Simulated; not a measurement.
**HfB2: response to strain**

Aim: deform HfB2 (zz strain of +1 %) and compute stress, forces and field gradients with LAPW, PAW and all-electron datasets made for the crystal.

Program: an electronic-structure code. Level of theory: DFT PBEsol, scalar-relativistic. These are calculated values, not measurements.

## Step 1: The structure to begin with

The structure is hexagonal, space group P6/mmm (No. 191). Conventional cell: a = 3.140 Å, b = 3.140 Å, c = 3.480 Å, α = 90.00°, β = 90.00°, γ = 120.00°. Around Hf (site symmetry 6/mmm) lie 12 B at 2.51 Å. B (site symmetry -6m2) is surrounded by 3 B at 1.81 Å and 6 Hf at 2.51 Å.

Structure file:

```
Hf B
1.0
     3.14000    0.00000    0.00000
    -1.57000    2.71932    0.00000
     0.00000    0.00000    3.48000
Hf B
1 2
Direct
  0.00000 0.00000 0.00000
  0.33333 0.66667 0.50000
  0.66667 0.33333 0.50000
```

Atoms are numbered in the order of the input: Hf1, B2, B3.

## Step 2: The deformed structure

Space group P6/mmm before, P6/mmm after.

## Step 3: LAPW, all electrons

Contents of input.yaml:

```yaml
crystal:
  lattice:
    - [3.1400001005, 0.0, 0.0]
    - [-1.5700000503, 2.7193198549, 0.0]
    - [0.0, 0.0, 3.5148]
  atoms:
    - { symbol: Hf, position: [0.0, 0.0, 0.0] }
    - { symbol: B, position: [0.3333333333, 0.6666666667, 0.5] }
    - { symbol: B, position: [0.6666666667, 0.3333333333, 0.5] }
kpoints:
  mp_grid: { grid: [13, 13, 11] }
  band_path:
    path:
      - [0.0, 0.0, 0.0]
      - [0.5, 0.0, 0.0]
      - [0.3333333333, 0.3333333333, 0.0]
      - [0.0, 0.0, 0.0]
      - [0.0, 0.0, 0.5]
      - [0.5, 0.0, 0.5]
      - [0.3333333333, 0.3333333333, 0.5]
      - [0.0, 0.0, 0.5]
      - [0.5, 0.0, 0.5]
    npoints: 5
scf:
  occupations: { method: fermi_dirac, width: 0.05 }
hamiltonian:
  xc: pbesol
  pseudopotentials: { kind: all_electron, lapw: { basis_error: 0.0005 } }
output:
  forces: true
  stress: true
  eigenvalues: true
```

On the command line:

```console
> dft run input.yaml --threads 1 --pin off --max-ram 6144MiB --backend cpu --events-out ev --progress --plain --runs-dir out
```

The program printed:

```text
LAPW: plane waves up to 9.092 Å⁻¹, error target 5.0e-4 eV per atom; small_component_spin mean_spin; B in spheres of 0.906 Å, 5 of its electrons in bands, Dirac shells []; Hf in spheres of 1.388 Å, 42 of its electrons in bands, Dirac shells []
Engine: dft
Pseudopotentials: kind: all_electron
Pseudopotential: Hf, LAPW, valence charge 42, Koelling and Harmon's equation, gaussian nucleus
Pseudopotential: B, LAPW, valence charge 5, Koelling and Harmon's equation, gaussian nucleus
Functional definition: PBEsol
  exchange = pbesol_x
  correlation = pbesol_c
Crystal: 3 atoms, lattice volume = 30.012 Å³
Basis set: ecut = 314.929819540397 eV, 389 PW (Γ), exchange–correlation at level 2
Bands: 32, of which v1, the nominal top of the filled ones, is band 26 counted from 1 (25 counted from 0)
Symmetry: 24 space group operations
Space group: P6/mmm (ITA 191), of the structure as read, at distance tolerance 3.1e-5 Å
k-points: 126 of 1859
Non-local potential: Hf, projectors of the file, none
Non-local potential: B, projectors of the file, none
Initial density: superposition of atomic densities (chi_scale 0.1, normalization cell, long waves kept (reshape's long-wave potential 0.00 eV rms))
Initial wavefunctions: plane waves of lowest kinetic energy (no species holds an atomic orbital)
Functional: x = pbesol(κ = 0.804, μ = 0.12345679012345678), c = pbesol(β = 0.046)
iter 1 solved again at ethr=6.25e-3 eV; its pass at ethr=1.00e-1 eV (dr2=3.25e0 eV) is discarded
SCF iter   1: F=—  HF=-411477.373094 eV  |F-HF|=—  |Δ(HF+E_count)|=         —  Δρ=7.51e-2  dr2=3.25e0  ethr=6.25e-3  ⟨swp⟩=2.0  Hψ=25053  notcnv=0
preconditioner: auto → Kerker (q_TF=auto, 2.990 Å⁻¹)  [metal: Δε(μ)=0.081 eV  Ē_g=17.521 eV  σ=0.050 eV  W_gap=0.35  n_scr=20 (ndim 8)  ℏωp=37.1 eV  f_vac=0.000  D(μ)=0.40/eV (n_scr^D=0)]
SCF iter   2: F=—  HF=-411476.359171 eV  |F-HF|=—  |Δ(HF+E_count)|=    1.01e0  Δρ=3.88e-2  dr2=8.87e-1  ethr=6.25e-3  ⟨swp⟩=2.4  Hψ=11577  notcnv=0
SCF iter   3: F=—  HF=-411476.198336 eV  |F-HF|=—  |Δ(HF+E_count)|=   1.61e-1  Δρ=2.27e-2  dr2=3.19e-1  ethr=1.71e-3  ⟨swp⟩=2.0  Hψ=11551  notcnv=0
SCF iter   4: F=—  HF=-411476.065270 eV  |F-HF|=—  |Δ(HF+E_count)|=   1.33e-1  Δρ=1.09e-2  dr2=7.10e-2  ethr=6.13e-4  ⟨swp⟩=2.0  Hψ=12204  notcnv=0
iter 5 solved again at ethr=6.82e-6 eV; its pass at ethr=1.37e-4 eV (dr2=3.55e-3 eV) is discarded
SCF iter   5: F=—  HF=-411476.052092 eV  |F-HF|=—  |Δ(HF+E_count)|=         —  Δρ=2.66e-3  dr2=3.54e-3  ethr=6.82e-6  ⟨swp⟩=2.0  Hψ=20253  notcnv=0
the basis was enlarged: its passes take 388.2 KiB over the memory plan, 1 of 1 planned eigensolver slots
SCF iter   6: F=—  HF=-411476.051909 eV  |F-HF|=—  |Δ(HF+E_count)|=   1.83e-4  Δρ=1.04e-3  dr2=4.25e-4  ethr=6.80e-6  ⟨swp⟩=2.0  Hψ=11480  notcnv=0
SCF iter   7: F=—  HF=-411476.051879 eV  |F-HF|=—  |Δ(HF+E_count)|=   3.00e-5  Δρ=1.80e-4  dr2=9.89e-6  ethr=8.18e-7  ⟨swp⟩=2.0  Hψ=11480  notcnv=0
SCF iter   8: F=—  HF=-411476.051877 eV  |F-HF|=—  |Δ(HF+E_count)|=   2.11e-6  Δρ=5.32e-5  dr2=5.81e-7  ethr=1.90e-8  ⟨swp⟩=3.0  Hψ=11654  notcnv=0
SCF iter   9: F=-411476.051877 eV  HF=-411476.051877 eV  |F-HF|=6.58e-9  |Δ(HF+E_count)|=   2.89e-8  Δρ=1.11e-5  dr2=2.99e-8  ethr=1.12e-9  ⟨swp⟩=2.0  Hψ=11480  notcnv=0
SCF 1 converged in 9 iterations: F = -411476.051877 eV  dr2 = 2.99e-8
NSCF: frozen V_eff on 41 k-points
SCF converged after 9 iterations
Free energy (F): -411476.051877 eV
Harris-Foulkes:  -411476.051877 eV  (|F-HF|=6.58e-9)
Internal energy: -411476.050320 eV  (E = F + TS)
E sigma→0 (E₀):  -411476.051099 eV
Entropy (-TS):   -0.001557 eV (-0.519 meV/atom)
Fermi energy:    20.629533 eV
--- Per-component energies (eV) ---
  E_band       = -4395.520260
  E_kinetic    = 457639.855525
  E_xc         = -8508.609139
  E_electrostatic = -860607.296706  (all electrons and nuclei)
  E_smearing   = -0.001557  (= −TS)
  E_closure    = 0.000000  (closes the sum)
  E_atoms      = -411450.748255  (free atoms, spherical and without spin; not in F)
  Σ components = -411476.051877   (vs F -411476.051877, Δ=0.00e0)
  Basis errors (estimates in eV, not in F): energy 2.2e-4 per atom: plane waves 2.0e-4 (1.0e-4 summed), levels above the bands 7.1e-48, relativity 1.3e-8, radial functions 2.4e-5, core shells 7.2e-8; eigenvalues (radial functions only) 2.5e-6; not estimated: angular momenta, meshes, grids; target (lapw.basis_error) 5.0e-4; muffin-tin radii B 0.906 Å, Hf 1.388 Å
--- Forces (eV/Å), atoms counted from 1 ---
  atom   1  Hf    -0.00000000    -0.00000000     0.00000000
  atom   2  B     -0.00000000    -0.00000000     0.00000000
  atom   3  B      0.00000000     0.00000000     0.00000000
  max |Σ_I F_I| component: 1.85e-17 eV/Å
--- Stress (GPa, compression-positive) ---
       -4.983496      -0.000000      -0.000000
       -0.000000      -4.983496      -0.000000
       -0.000000      -0.000000      -9.462047
  P = ⅓ Tr σ = -6.4763 GPa (-64.763 kbar)
--- Band table (eV; the first three rows and the last of 126) ---
  k-point 0: bands = ["-352.3985", "-352.3719", "-352.3719", "-180.4722", "-180.4677", "-180.4677", "-180.4451", "-180.4451", "-151.8552", "-151.8442", "-41.2165", "-10.0888", "-9.5946", "-9.5946", "6.9000", "8.7984", "8.8159", "8.8312", "8.8312", "8.8329", "8.8329", "8.9249", "17.4931", "17.7555", "17.7555", "17.7698", "24.4952", "24.4952", "25.0588", "25.0588", "25.6150", "25.6150"]
  k-point 1: bands = ["-352.3985", "-352.3719", "-352.3719", "-180.4722", "-180.4677", "-180.4677", "-180.4451", "-180.4451", "-151.8552", "-151.8442", "-41.2161", "-10.1094", "-9.5931", "-9.5931", "7.0276", "8.7972", "8.8158", "8.8313", "8.8313", "8.8328", "8.8328", "8.9249", "16.4736", "17.8388", "17.8388", "18.7407", "23.6430", "23.6430", "24.7893", "24.7893", "25.7474", "26.6658"]
  k-point 2: bands = ["-352.3985", "-352.3719", "-352.3719", "-180.4722", "-180.4677", "-180.4677", "-180.4451", "-180.4451", "-151.8552", "-151.8442", "-41.2147", "-10.1642", "-9.5892", "-9.5892", "7.3945", "8.7947", "8.8157", "8.8271", "8.8271", "8.8370", "8.8370", "8.9249", "15.2949", "18.0844", "18.0844", "19.8050", "22.6178", "22.6178", "24.0930", "24.0930", "25.7588", "28.2181"]
  k-point 125: bands = ["-352.3985", "-352.3719", "-352.3719", "-180.4722", "-180.4677", "-180.4677", "-180.4451", "-180.4451", "-151.8503", "-151.8492", "-41.1563", "-10.1452", "-10.1415", "-10.0310", "8.8067", "8.8141", "8.8234", "8.8285", "8.8290", "8.8449", "8.8984", "11.2062", "11.9686", "15.0295", "17.3728", "17.4152", "24.8164", "25.9822", "27.0013", "27.0965", "27.8604", "27.9463"]
```

Run time: 39 s. Hardware: 1 thread of Intel Xeon Platinum 8488C (Sapphire Rapids), shared host; peak memory 0.59 GiB.

This run gives: pressure -6.48 GPa; no gap.

## Step 4: PAW with frozen cores

Contents of input.yaml:

```yaml
crystal:
  lattice:
    - [3.1400001005, 0.0, 0.0]
    - [-1.5700000503, 2.7193198549, 0.0]
    - [0.0, 0.0, 3.5148]
  atoms:
    - { symbol: Hf, position: [0.0, 0.0, 0.0] }
    - { symbol: B, position: [0.3333333333, 0.6666666667, 0.5] }
    - { symbol: B, position: [0.6666666667, 0.3333333333, 0.5] }
kpoints:
  mp_grid: { grid: [13, 13, 11] }
scf:
  occupations: { method: fermi_dirac, width: 0.05 }
hamiltonian:
  xc: pbesol
  pseudopotentials: { kind: paw }
output:
  forces: true
  stress: true
  eigenvalues: true
  efg: { contact_densities: true }
```

On the command line:

```console
> dft run input.yaml --threads 1 --pin off --max-ram 6144MiB --backend cpu --events-out ev --progress --plain --runs-dir out
```

The program printed:

```text
Hf: output.efg is read without spin–orbit coupling, which moves field gradients at and beside such atoms by some per cent and up to a factor of two; PAW files take it under magnetization.noncollinear and magnetization.spin_orbit
[... 1 set-up line as earlier in the session ...]
Pseudopotentials: kind: paw
Pseudopotential: Hf, paw, valence charge 26, recommended cutoff 420 eV (normal)
Pseudopotential: B, paw, valence charge 3, recommended cutoff 420 eV (normal)
[... 3 set-up lines as earlier in the session ...]
Crystal: 3 atoms, lattice volume = 30.012 Å³
Basis set: ecut = 420 eV, 563 PW (Γ), exchange–correlation on 48×48×48 points (8 copies of the dense FFT grid, shifted against one another)
Bands: 20, of which v1, the nominal top of the filled ones, is band 16 counted from 1 (15 counted from 0)
[... 2 set-up lines as earlier in the session ...]
k-points: 126 of 1859
Non-local potential: Hf, projectors of the file, l = 0: 3, l = 1: 2, l = 2: 2, l = 3: 3
Non-local potential: B, projectors of the file, l = 0: 2, l = 1: 2, l = 2: 1
PAW form: soft (Blöchl's): semilocal exchange-correlation on the pseudo side does not see the compensation charge
PAW frozen core: Hf, regenerated for the run's functional, and the local potential with it (the file was generated under x = pbe(κ = 0.804, μ = 0.2195149727645171), c = pbe(β = 0.06672455060314922))
PAW frozen core: B, regenerated for the run's functional, and the local potential with it (the file was generated under x = pbe(κ = 0.804, μ = 0.2195149727645171), c = pbe(β = 0.06672455060314922))
PAW one-centre angular grid: Hf, 590 points (default); XC on 64 Gauss nodes
PAW one-centre angular grid: B, 110 points (default); XC on 64 Gauss nodes
Initial density: superposition of atomic densities (neutral atoms: chi_scale 0, normalization atom), corrected by the library's trained network
Initial wavefunctions: pseudopotential atomic-orbital guess
[... 1 set-up line as earlier in the session ...]
SCF iter   1: F=—  HF=-15906.592023 eV  |F-HF|=—  |Δ(HF+E_count)|=         —  Δρ=6.00e-3  dr2=1.98e-2  ethr=1.77e-3  ⟨swp⟩=4.1  Hψ=9818  notcnv=0
preconditioner: auto → none  [insulator: Δε(μ)=0.148 eV  Ē_g=17.382 eV  σ=0.050 eV  W_gap=0.62  n_scr=8 (ndim 8)  ℏωp=37.1 eV  f_vac=0.000  D(μ)=0.16/eV (n_scr^D=0)  ε∞_Penn≈5.6]
SCF iter   2: F=—  HF=-15906.586407 eV  |F-HF|=—  |Δ(HF+E_count)|=   5.62e-3  Δρ=2.08e-3  dr2=2.33e-3  ethr=6.19e-5  ⟨swp⟩=2.0  Hψ=4513  notcnv=0
SCF iter   3: F=—  HF=-15906.585683 eV  |F-HF|=—  |Δ(HF+E_count)|=   7.24e-4  Δρ=7.25e-4  dr2=7.98e-5  ethr=7.28e-6  ⟨swp⟩=2.6  Hψ=4346  notcnv=0
SCF iter   4: F=—  HF=-15906.585669 eV  |F-HF|=—  |Δ(HF+E_count)|=   1.44e-5  Δρ=3.26e-4  dr2=1.25e-5  ethr=2.50e-7  ⟨swp⟩=2.0  Hψ=4032  notcnv=0
SCF iter   5: F=—  HF=-15906.585667 eV  |F-HF|=—  |Δ(HF+E_count)|=   2.11e-6  Δρ=7.38e-5  dr2=4.28e-7  ethr=3.89e-8  ⟨swp⟩=2.0  Hψ=4466  notcnv=0
SCF iter   6: F=-15906.585667 eV  HF=-15906.585667 eV  |F-HF|=5.20e-10  |Δ(HF+E_count)|=   1.48e-7  Δρ=4.06e-6  dr2=1.60e-9  ethr=3.13e-10  ⟨swp⟩=4.7  Hψ=9902  notcnv=0
SCF 1 converged in 6 iterations: F = -15906.585667 eV  dr2 = 1.60e-9
SCF converged after 6 iterations
Free energy (F): -15906.585667 eV
Harris-Foulkes:  -15906.585667 eV  (|F-HF|=5.20e-10)
Internal energy: -15906.584109 eV  (E = F + TS)
E sigma→0 (E₀):  -15906.584888 eV
Entropy (-TS):   -0.001558 eV (-0.519 meV/atom)
Fermi energy:    20.240934 eV
--- Per-component energies (eV) ---
  E_band       = 118.383522
  E_kinetic    = 524.878962
  E_local      = -5314.124258  (includes V_loc(G=0)·N_el)
  E_nonlocal   = -1216.341800
  E_hartree    = 2527.900494
  E_xc         = -364.085625
  E_vxc        = -345.498140  (∫ρ·V_xc dr)
  E_paw        = -6958.486458  (= ΣΔE_a)
  E_vpaw       = 1413.670330  (= ΣTr[D̂ρ^β])
  E_aug_tail   = -0.000008  (compensation charges beyond the density's cutoff)
  E_ewald      = -5107.605928
  E_core_change = 1.280513  (= ΣΔE_core)
  E_smearing   = -0.001558  (= −TS)
  E_closure    = -0.000000  (closes the sum)
  Σ components = -15906.585667   (vs F -15906.585667, Δ=0.00e0)
--- Forces (eV/Å), atoms counted from 1 ---
  atom   1  Hf    -0.00000000    -0.00000000     0.00000000
  atom   2  B      0.00000000    -0.00000000     0.00000000
  atom   3  B      0.00000000     0.00000000     0.00000000
  max |Σ_I F_I| component: 7.40e-17 eV/Å
--- Stress (GPa, compression-positive) ---
       -5.009371      -0.000000      -0.000000
       -0.000000      -5.009371      -0.000000
       -0.000000      -0.000000      -9.577887
  P = ⅓ Tr σ = -6.5322 GPa (-65.322 kbar)
--- PAW observables at the nuclei: V_zz in 10²¹ V/m², potentials from the cell's mean, atoms counted from 1 ---
  atom   1  Hf V_zz =   +11.144886   η = 0.0000   by run symmetry: allowed
            electrostatic potential = -14184.079272 V   contact ρ = 7519011.091318 e/Å³
  atom   2  B  V_zz =    +0.111280   η = 0.0000   by run symmetry: allowed
            electrostatic potential = -335.742325 V   contact ρ = 481.237134 e/Å³
  atom   3  B  V_zz =    +0.111280   η = 0.0000   by run symmetry: allowed
            electrostatic potential = -335.742325 V   contact ρ = 481.237134 e/Å³
--- Band table (eV; the first three rows and the last of 126) ---
  k-point 0: bands = ["-41.6029", "-10.4800", "-9.9815", "-9.9815", "6.5118", "8.4106", "8.4327", "8.4440", "8.4440", "8.4470", "8.4470", "8.5418", "17.1054", "17.3706", "17.3706", "17.3816", "24.1050", "24.1050", "24.6731", "24.6731"]
  k-point 1: bands = ["-41.6024", "-10.5007", "-9.9800", "-9.9800", "6.6394", "8.4095", "8.4327", "8.4454", "8.4454", "8.4455", "8.4455", "8.5418", "16.0863", "17.4539", "17.4539", "18.3519", "23.2537", "23.2537", "24.4033", "24.4033"]
  k-point 2: bands = ["-41.6011", "-10.5555", "-9.9761", "-9.9761", "7.0064", "8.4069", "8.4326", "8.4412", "8.4412", "8.4497", "8.4497", "8.5419", "14.9079", "17.6991", "17.6991", "19.4156", "22.2294", "22.2294", "23.7065", "23.7065"]
  k-point 125: bands = ["-41.5426", "-10.5364", "-10.5284", "-10.4178", "8.4207", "8.4276", "8.4361", "8.4413", "8.4419", "8.4617", "8.5153", "10.8188", "11.5810", "14.6433", "16.9866", "17.0287", "24.4272", "25.5929", "26.6107", "26.7078"]
```

Wall time 5.3 s (1 thread of Intel Xeon Platinum 8488C (Sapphire Rapids), shared host); peak memory 0.47 GiB.

This run gives: pressure -6.53 GPa; no gap; Vzz Hf1 11.14 (η = 0.00), B2 0.11 (η = 0.00) (10²¹ V/m²).

(Continued in part 2 of 2.)
